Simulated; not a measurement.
## Molecular dynamics of Li₂₃Br₈O₈

The input (input.yaml):

```yaml
accuracy: low
crystal:
  lattice:
    - [7.976259, 0.0, 0.0]
    - [0.0, 7.976259, 0.0]
    - [0.0, 0.0, 7.976259]
  atoms:
    - { symbol: Li, position: [0.17074258, -0.02270759, -0.09756241] }
    - { symbol: Li, position: [-0.0451832, 0.00172286, 0.23865721] }
    - { symbol: Li, position: [-0.06056287, 0.23106954, -0.02801178] }
    - { symbol: Br, position: [0.25461753, 0.2901974, 0.26293641] }
    - { symbol: O, position: [-0.01092962, -0.02736794, 0.01046375] }
    - { symbol: Li, position: [0.25054267, 0.0066591, 0.40731088] }
    - { symbol: Li, position: [-0.02192478, 0.23064007, 0.51018957] }
    - { symbol: Br, position: [0.26022084, 0.25202055, 0.73955268] }
    - { symbol: O, position: [0.00183187, 0.0131841, 0.46584784] }
    - { symbol: Li, position: [0.28323586, 0.45800628, -0.02870756] }
    - { symbol: Li, position: [0.02601392, 0.47642565, 0.20132255] }
    - { symbol: Li, position: [0.00051038, 0.71824454, -0.030778] }
    - { symbol: Br, position: [0.28765244, 0.74089725, 0.25788017] }
    - { symbol: O, position: [0.01346961, 0.46970282, -0.02008234] }
    - { symbol: Li, position: [0.28630405, 0.47213795, 0.53655762] }
    - { symbol: Li, position: [0.07375874, 0.46212817, 0.75566991] }
    - { symbol: Li, position: [0.03862791, 0.81886913, 0.53501823] }
    - { symbol: Br, position: [0.26044522, 0.75284422, 0.71921904] }
    - { symbol: O, position: [0.0279333, 0.46041427, 0.51999544] }
    - { symbol: Li, position: [0.77537297, -0.01407676, 0.00118579] }
    - { symbol: Li, position: [0.54938687, -0.02576206, 0.22135894] }
    - { symbol: Li, position: [0.53582385, 0.206034, 0.00322635] }
    - { symbol: Br, position: [0.78840177, 0.27386548, 0.21450547] }
    - { symbol: O, position: [0.52473154, -0.03016474, -0.02535423] }
    - { symbol: Li, position: [0.79345944, -0.01483179, 0.52686235] }
    - { symbol: Li, position: [0.53668786, -0.07144199, 0.73010126] }
    - { symbol: Li, position: [0.50967131, 0.20775561, 0.46915464] }
    - { symbol: Br, position: [0.74426522, 0.20514121, 0.73689991] }
    - { symbol: O, position: [0.54342904, -0.02823157, 0.49082923] }
    - { symbol: Li, position: [0.77961645, 0.47924671, -0.07804076] }
    - { symbol: Li, position: [0.46386394, 0.48954439, 0.26628968] }
    - { symbol: Li, position: [0.55508624, 0.73814411, -0.02896263] }
    - { symbol: Br, position: [0.79210724, 0.7284592, 0.253628] }
    - { symbol: O, position: [0.53813205, 0.47927964, -0.05146981] }
    - { symbol: Li, position: [0.80098205, 0.45009878, 0.46000664] }
    - { symbol: Li, position: [0.53539233, 0.44010405, 0.71853964] }
    - { symbol: Li, position: [0.52291459, 0.70243754, 0.47303091] }
    - { symbol: Br, position: [0.76150899, 0.71996888, 0.74867481] }
    - { symbol: O, position: [0.53719966, 0.46402543, 0.47312865] }
basis:
  ecutwfc: 420.0
kpoints:
  mp_grid: { grid: [2, 2, 2] }
hamiltonian:
  xc: pbe
  dispersion: d3bj
scf:
  occupations: { method: fermi_dirac, width: 0.05 }
  lower_state_search: "off"
md:
  timestep: 1.5
  n_steps: 120
  ensemble: nvt_langevin
  temperature: 1560.0
  initial_velocities: maxwell_boltzmann
  seed: 187737
  friction: 0.05
```

Command:

```bash
$ dft run input.yaml --threads 2 --pin off --max-ram 5120MiB --backend cpu --events-out ev --progress --plain --runs-dir out
```

It goes on from the last frame of an earlier run, with new velocities.

Output, in part (step lines):

```
md step     0: t =     0.00 fs  T =  1520.0 K  F+E_penalty+E_count = -31561.02914022 eV  E_kin = 7.662533 eV  (14 SCF iters)
[... lines left out ...]
```

The steps, from the saved trajectory:

```
time (fs)  T (K)  potential energy less start (eV)
        0   1520                             0.000
        6   1323                             0.367
       12   1195                             0.549
       18   1342                             0.566
       24   1276                             0.441
       30   1234                             0.238
       36   1523                             0.041
       42   1597                            -0.200
       48   1421                             0.491
       54   1411                             1.122
       60   1119                             1.977
       66   1231                             1.736
       72   1212                             1.515
       78   1444                             1.313
       84   1621                             0.871
       90   1551                             0.853
       96   1711                             0.870
      102   1657                             1.443
      108   1392                             1.333
      114   1926                             1.279
      120   1694                             2.067
      126   1632                             2.564
      132   1283                             2.653
      138   1527                             2.166
      144   1714                             2.112
      150   1600                             2.297
      156   1680                             2.765
      162   1657                             2.922
      168   2312                             2.160
      174   2151                             1.552
      180   1685                             2.234
```

The run went to its last step. A run of 0.18 ps of so small a system gives no equilibrium averages. Limits of this set-up: coarse k mesh, odd electron count without spin, no spin, though dangling bonds at a vacancy may carry it, a small cell, in which the defect meets its images, low accuracy level.

Mean squared displacements from the first frame to the last, about the centre of mass: Li 0.43 Å², Br 0.20 Å², O 0.15 Å².

Last frame:

```xyz
39
Lattice="7.9763 0.0000 0.0000 0.0000 7.9763 0.0000 0.0000 0.0000 7.9763" Properties=species:S:1:pos:R:3
Li 2.700 -0.037 -0.330
Li 0.073 0.069 1.918
Li 0.430 1.802 -0.244
Br 2.521 2.087 1.836
O 0.043 0.411 0.224
Li 1.970 0.445 3.963
Li 0.441 2.186 3.813
Br 1.831 2.115 5.775
O 0.387 0.297 3.441
Li 2.530 3.760 -0.367
Li 0.619 3.866 1.493
Li 0.607 6.525 -0.131
Br 2.071 6.123 1.734
O 0.355 3.862 -0.296
Li 2.158 4.176 3.622
Li -0.052 3.917 5.583
Li 0.417 6.505 3.751
Br 2.375 5.969 5.812
O 0.315 3.993 3.634
Li 6.221 0.731 -0.327
Li 4.310 -0.780 2.155
Li 4.032 1.791 0.141
Br 5.769 1.998 2.131
O 4.256 -0.272 -0.311
Li 6.119 0.085 4.043
Li 4.380 -0.608 5.718
Li 3.856 1.745 3.688
Br 5.964 2.108 5.573
O 4.152 -0.130 4.055
Li 6.605 4.156 -0.570
Li 4.599 4.237 1.609
Li 4.708 5.836 -0.423
Br 6.246 5.873 1.805
O 4.767 3.911 -0.229
Li 6.144 4.315 3.986
Li 4.198 3.851 5.631
Li 4.230 5.881 3.839
Br 6.315 5.919 5.808
O 4.152 4.088 3.759
```

Time of the run: 27 min on 2 threads of Intel(R) Xeon(R) Platinum 8488C (Sapphire Rapids), on a shared host, peak memory 1.5 GiB.
